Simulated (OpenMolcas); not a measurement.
# W²⁺ among point charges: CASSCF and CASPT2 levels and susceptibility, part 2 of 2

Aim: the splitting of the states of W²⁺ in the field of 4 point charges, its lowest levels with spin-orbit coupling and its magnetic susceptibility.

OpenMolcas 26.06; ANO-RCC-VDZP, DKH2, active space 4 electrons in 5 orbitals (5d), orbitals: per spin and parity. Surroundings: 4 point charges of -1 e arranged as a tetrahedron (Td), 1.84 Å from the ion. The steps go on from the part before.

## 7. CASPT2: IPEA 0.25, imaginary shift 0.1 (closed shells correlated: 4f 5s 5p)

a.inp reads:

```
>>> COPY JOB001 $Project.JobIph
&CASPT2
Multistate=5 1 2 3 4 5
NoMult
Frozen=23
IPEA=0.25
Imaginary=0.1
MaxIter=60
WThr=0.0 0.3 0.05
PrWF=0.5
NoMix
>>> COPY JOB002 $Project.JobIph
&CASPT2
Multistate=45 1 2 3 4 5 6 7 8 9 10 11 12 13 14 15 16 17 18 19 20 21 22
23 24 25 26 27 28 29 30 31 32 33 34 35 36 37 38 39 40 41 42 43 44 45
NoMult
Frozen=23
IPEA=0.25
Imaginary=0.1
MaxIter=60
WThr=0.0 0.3 0.05
PrWF=0.5
NoMix
>>> COPY JOB003 $Project.JobIph
&CASPT2
Multistate=50 1 2 3 4 5 6 7 8 9 10 11 12 13 14 15 16 17 18 19 20 21 22
23 24 25 26 27 28 29 30 31 32 33 34 35 36 37 38 39 40 41 42 43 44 45 46
47 48 49 50
NoMult
Frozen=23
IPEA=0.25
Imaginary=0.1
MaxIter=60
WThr=0.0 0.3 0.05
PrWF=0.5
NoMix
```

Log:

```text
Orbital specifications:
      -----------------------

      Symmetry species                           1
                                                 a
      Frozen orbitals                           23
      Inactive orbitals                         11
      Active orbitals                            5
      Secondary orbitals                        29
      Deleted orbitals                           0
      Number of basis functions                 68
Type of calculation                        SS-CASPT2
      Fock operator                              state-specific
      IPEA shift                                 0.25
      Real shift                                 0.00
      Imaginary shift                            0.10
      The input orbitals will be transformed to quasi-canonical
Reference energy:      -16128.9638856683
      E2 (Non-variational):      -0.8028232452
      Shift correction:          -0.0001966192
      E2 (Variational):          -0.8030198643
      Total energy:          -16129.7669055326
      Residual norm:              0.0000002497
      Reference weight:           0.91491
      Contributions to the CASPT2 correlation energy
      Active & Virtual Only:         -0.0204244919
      One Inactive Excited:          -0.1344220582
      Two Inactive Excited:          -0.6479766951
Reference energy:      -16128.9638856683
      E2 (Non-variational):      -0.8028227318
      Shift correction:          -0.0001971731
      E2 (Variational):          -0.8030199049
      Total energy:          -16129.7669055732
      Residual norm:              0.0000002442
      Reference weight:           0.91490
      Contributions to the CASPT2 correlation energy
      Active & Virtual Only:         -0.0204260535
      One Inactive Excited:          -0.1344208271
      Two Inactive Excited:          -0.6479758512
::    CASPT2 Root  1     Total energy: -16129.76690553
::    CASPT2 Root  2     Total energy: -16129.76690557
::    CASPT2 Root  3     Total energy: -16129.76690532
::    CASPT2 Root  4     Total energy: -16129.74780620
::    CASPT2 Root  5     Total energy: -16129.74779241
Orbital specifications:
      -----------------------

      Symmetry species                           1
                                                 a
      Frozen orbitals                           23
      Inactive orbitals                         11
      Active orbitals                            5
      Secondary orbitals                        29
      Deleted orbitals                           0
      Number of basis functions                 68
Type of calculation                        SS-CASPT2
      Fock operator                              state-specific
      IPEA shift                                 0.25
      Real shift                                 0.00
      Imaginary shift                            0.10
      The input orbitals will be transformed to quasi-canonical
Reference energy:      -16128.9137649968
      E2 (Non-variational):      -0.8046645003
      Shift correction:          -0.0002732659
      E2 (Variational):          -0.8049377662
      Total energy:          -16129.7187027630
      Residual norm:              0.0000001468
      Reference weight:           0.91194
      Contributions to the CASPT2 correlation energy
      Active & Virtual Only:         -0.0256085107
      One Inactive Excited:          -0.1303399756
      Two Inactive Excited:          -0.6487160140
Reference energy:      -16128.9137649968
      E2 (Non-variational):      -0.8048451550
      Shift correction:          -0.0002830121
      E2 (Variational):          -0.8051281671
      Total energy:          -16129.7188931639
      Residual norm:              0.0000001636
      Reference weight:           0.91165
      Contributions to the CASPT2 correlation energy
      Active & Virtual Only:         -0.0257354436
      One Inactive Excited:          -0.1303603099
      Two Inactive Excited:          -0.6487494015
::    CASPT2 Root  1     Total energy: -16129.71870276
::    CASPT2 Root  2     Total energy: -16129.71889316
::    CASPT2 Root  3     Total energy: -16129.71825937
::    CASPT2 Root  4     Total energy: -16129.71183164
::    CASPT2 Root  5     Total energy: -16129.71194735
::    CASPT2 Root  6     Total energy: -16129.71167080
::    CASPT2 Root  7     Total energy: -16129.70420409
::    CASPT2 Root  8     Total energy: -16129.70576398
::    CASPT2 Root  9     Total energy: -16129.70583580
::    CASPT2 Root 10     Total energy: -16129.70483053
::    CASPT2 Root 11     Total energy: -16129.70482754
::    CASPT2 Root 12     Total energy: -16129.70297503
::    CASPT2 Root 13     Total energy: -16129.70296645
::    CASPT2 Root 14     Total energy: -16129.70299042
::    CASPT2 Root 15     Total energy: -16129.70298830
::    CASPT2 Root 16     Total energy: -16129.70316007
::    CASPT2 Root 17     Total energy: -16129.70251620
::    CASPT2 Root 18     Total energy: -16129.69144655
::    CASPT2 Root 19     Total energy: -16129.69147901
::    CASPT2 Root 20     Total energy: -16129.69173852
::    CASPT2 Root 21     Total energy: -16129.69486240
::    CASPT2 Root 22     Total energy: -16129.69454877
::    CASPT2 Root 23     Total energy: -16129.69479756
::    CASPT2 Root 24     Total energy: -16129.68612318
::    CASPT2 Root 25     Total energy: -16129.68586226
::    CASPT2 Root 26     Total energy: -16129.68664852
::    CASPT2 Root 27     Total energy: -16129.68119697
::    CASPT2 Root 28     Total energy: -16129.68140168
::    CASPT2 Root 29     Total energy: -16129.68130188
::    CASPT2 Root 30     Total energy: -16129.67607803
Orbital specifications:
      -----------------------

      Symmetry species                           1
                                                 a
      Frozen orbitals                           23
      Inactive orbitals                         11
      Active orbitals                            5
      Secondary orbitals                        29
      Deleted orbitals                           0
      Number of basis functions                 68
Type of calculation                        SS-CASPT2
      Fock operator                              state-specific
      IPEA shift                                 0.25
      Real shift                                 0.00
      Imaginary shift                            0.10
      The input orbitals will be transformed to quasi-canonical
Reference energy:      -16128.9037260060
      E2 (Non-variational):      -0.8009371798
      Shift correction:          -0.0001600919
      E2 (Variational):          -0.8010972717
      Total energy:          -16129.7048232777
      Residual norm:              0.0000001359
      Reference weight:           0.91670
      Contributions to the CASPT2 correlation energy
      Active & Virtual Only:         -0.0241139902
      One Inactive Excited:          -0.1286275383
      Two Inactive Excited:          -0.6481956514
Reference energy:      -16128.8884454485
      E2 (Non-variational):      -0.8043596316
      Shift correction:          -0.0002056211
      E2 (Variational):          -0.8045652527
      Total energy:          -16129.6930107012
      Residual norm:              0.0000008016
      Reference weight:           0.91396
      Contributions to the CASPT2 correlation energy
      Active & Virtual Only:         -0.0247132715
      One Inactive Excited:          -0.1313496745
      Two Inactive Excited:          -0.6482966856
::    CASPT2 Root  1     Total energy: -16129.70482328
::    CASPT2 Root  2     Total energy: -16129.69301070
::    CASPT2 Root  3     Total energy: -16129.69216966
::    CASPT2 Root  4     Total energy: -16129.69239235
::    CASPT2 Root  5     Total energy: -16129.68021258
::    CASPT2 Root  6     Total energy: -16129.68047691
::    CASPT2 Root  7     Total energy: -16129.68020294
::    CASPT2 Root  8     Total energy: -16129.67960112
::    CASPT2 Root  9     Total energy: -16129.67943752
::    CASPT2 Root 10     Total energy: -16129.67837496
::    CASPT2 Root 11     Total energy: -16129.67004880
::    CASPT2 Root 12     Total energy: -16129.66977333
::    CASPT2 Root 13     Total energy: -16129.66989768
::    CASPT2 Root 14     Total energy: -16129.66793119
::    CASPT2 Root 15     Total energy: -16129.66740187
::    CASPT2 Root 16     Total energy: -16129.66713229
::    CASPT2 Root 17     Total energy: -16129.66736520
::    CASPT2 Root 18     Total energy: -16129.66878674
::    CASPT2 Root 19     Total energy: -16129.67186122
::    CASPT2 Root 20     Total energy: -16129.66959414
::    CASPT2 Root 21     Total energy: -16129.65299891
::    CASPT2 Root 22     Total energy: -16129.65316153
::    CASPT2 Root 23     Total energy: -16129.66462178
::    CASPT2 Root 24     Total energy: -16129.66451667
::    CASPT2 Root 25     Total energy: -16129.66448225
::    CASPT2 Root 26     Total energy: -16129.66183183
::    CASPT2 Root 27     Total energy: -16129.66162350
::    CASPT2 Root 28     Total energy: -16129.65018773
::    CASPT2 Root 29     Total energy: -16129.64668259
::    CASPT2 Root 30     Total energy: -16129.64667181
```

Time for this run: 83 s (1 thread, shared host).

SS-CASPT2: lowest energy less the reference's lowest, -0.8030 hartree; reference weights 0.871 to 0.917.

Spin-free states, with their symmetry labels:

| state | degeneracy | E (cm-1) | free-ion L (%) |
| --- | --- | --- | --- |
| 5T2 | 3 | 0 | D (100) |
| 5E | 2 | 4193 | D (100) |
| 3T1 | 3 | 10598 | H (57) |
| 3T2 | 3 | 12091 | H (70) |
| 3T1 | 3 | 13528 | H (62) |
| 3E | 2 | 13624 | G (48) |
| 1A1 | 1 | 13625 | G (48) |
| 3T2 | 3 | 14031 | G (72) |
| 3T1 | 3 | 14050 | P (57) |
| 3T2 | 3 | 15839 | F (80) |
| 1T1 | 3 | 16325 | I (66) |
| 3T1 | 3 | 16538 | G (52) |
| 3A2 | 1 | 17614 | F (100) |
| 3E | 2 | 17758 | H (56) |
| 3T2 | 3 | 18788 | D (88) |
| 1T2 | 3 | 19008 | I (94) |
| 1E | 2 | 19179 | G (62) |
| 1A1 | 1 | 19430 | I (49) |
| 3T1 | 3 | 19935 | G (38) |
| 3A1 | 1 | 20127 | G (100) |
| 1T2 | 3 | 21251 | D (33) |
| 1T2 | 3 | 21289 | I (67) |
| 1A2 | 1 | 21722 | I (80) |
| 1T1 | 3 | 21861 | G (68) |

With spin-orbit coupling:

| E (cm-1) | Degeneracy | Label | 2S+1 |
| --- | --- | --- | --- |
| 0 | 1 | A1 | 5 |
| 1590 | 3 | T1 | 5 |
| 2940 | 3 | T2 | 5 |
| 3540 | 2 | E | 5 |
| 4310 | 3 | T1 | 5 |
| 5060 | 3 | T2 | 5 |
| 8120 | 1 | A2 | 5 |
| 8320 | 3 | T2 | 5 |
| 8430 | 2 | E | 5 |
| 8540 | 3 | T1 | 5 |
| 8620 | 1 | A1 | 5 |
| 10510 | 1 | A1 | 3 |
| 13160 | 2 | E | 3 |
| 13690 | 3 | T1 | 3 |
| 13960 | 3 | T2 | 3 |
| 14670 | 1 | A2 | 3 |
| 14910 | 3 | T1 | 3 |
| 15010 | 1 | A1 | 3 |
| 15240 | 3 | T2 | 3 |
| 15940 | 3 | T1 | 3 |
| 16790 | 3 | T2 | 3 |
| 16820 | 2 | E | 3 |
| 17060 | 2 | E | 3 |
| 17270 | 3 | T1 | 3 |

Powder χT (cm³ K/mol): 0.00 at 2 K, 0.00 at 5 K, 0.01 at 10 K, 0.02 at 20 K, 0.04 at 50 K, 0.08 at 100 K, 0.12 at 150 K, 0.16 at 200 K, 0.20 at 250 K, 0.24 at 300 K.

## 8. The methods side by side

A. CASSCF
B. SS-CASPT2, IPEA 0.25, imaginary shift 0.1 (closed shells correlated: 4f 5s 5p)

| method | ground state | first state of that spin (cm-1) | first gap with spin-orbit (cm-1) | χT at 300 K |
| --- | --- | --- | --- | --- |
| A | 5T2 | 5E 3994 | 1401.6 | 0.28 |
| B | 5T2 | 5E 4193 | 1586.5 | 0.24 |

## 9. Results

The summary covers parts 1 to 2.

| quantity | value |
| --- | --- |
| method | SS-CASPT2, IPEA 0.25, imaginary shift 0.1 (closed shells correlated: 4f 5s 5p) |
| spin-free ground state | 5T2, 3-fold in its orbital part |
| first state of the same spin within the active space | 5E at 4190 cm⁻¹ |
| lowest level | 1-fold A1 |
| next level | 1586.5 cm⁻¹ |
| χT at 300 K | 0.24 cm³ K/mol |
| effective moment at 300 K | 1.39 μB |

Cost by method:

| method | time of its own steps | time with the reference |
| --- | --- | --- |
| A. CASSCF | 58 s | 58 s |
| B. SS-CASPT2, IPEA 0.25, imaginary shift 0.1, +4f 5s 5p | 83 s | 2.4 min |

Times are of one thread on a shared host.

In words: The spin-free ground state (5T2) comes to 100 % from free-ion D terms and keeps the highest spin of the shell. χT at 300 K is 0.24, against 3.01 cm³ K/mol for the spin alone, so spin-orbit coupling lowers it. An active space of the d shell alone favours high spin; real ions in strong fields can be low spin. CASPT2 does not keep the components of a term degenerate, and the means are used. The field of point charges can differ much from that of real complexes. This is an electrostatic model: the charges have no orbitals.

Timing: of two timed runs behind this, the shorter needed 58 s of wall time and the longer 83 s, on one thread (processor not recorded). Launch command: `OMP_NUM_THREADS=1 MOLCAS_MEM=1689 MOLCAS_PROJECT=a pymolcas a.inp > a.log`.
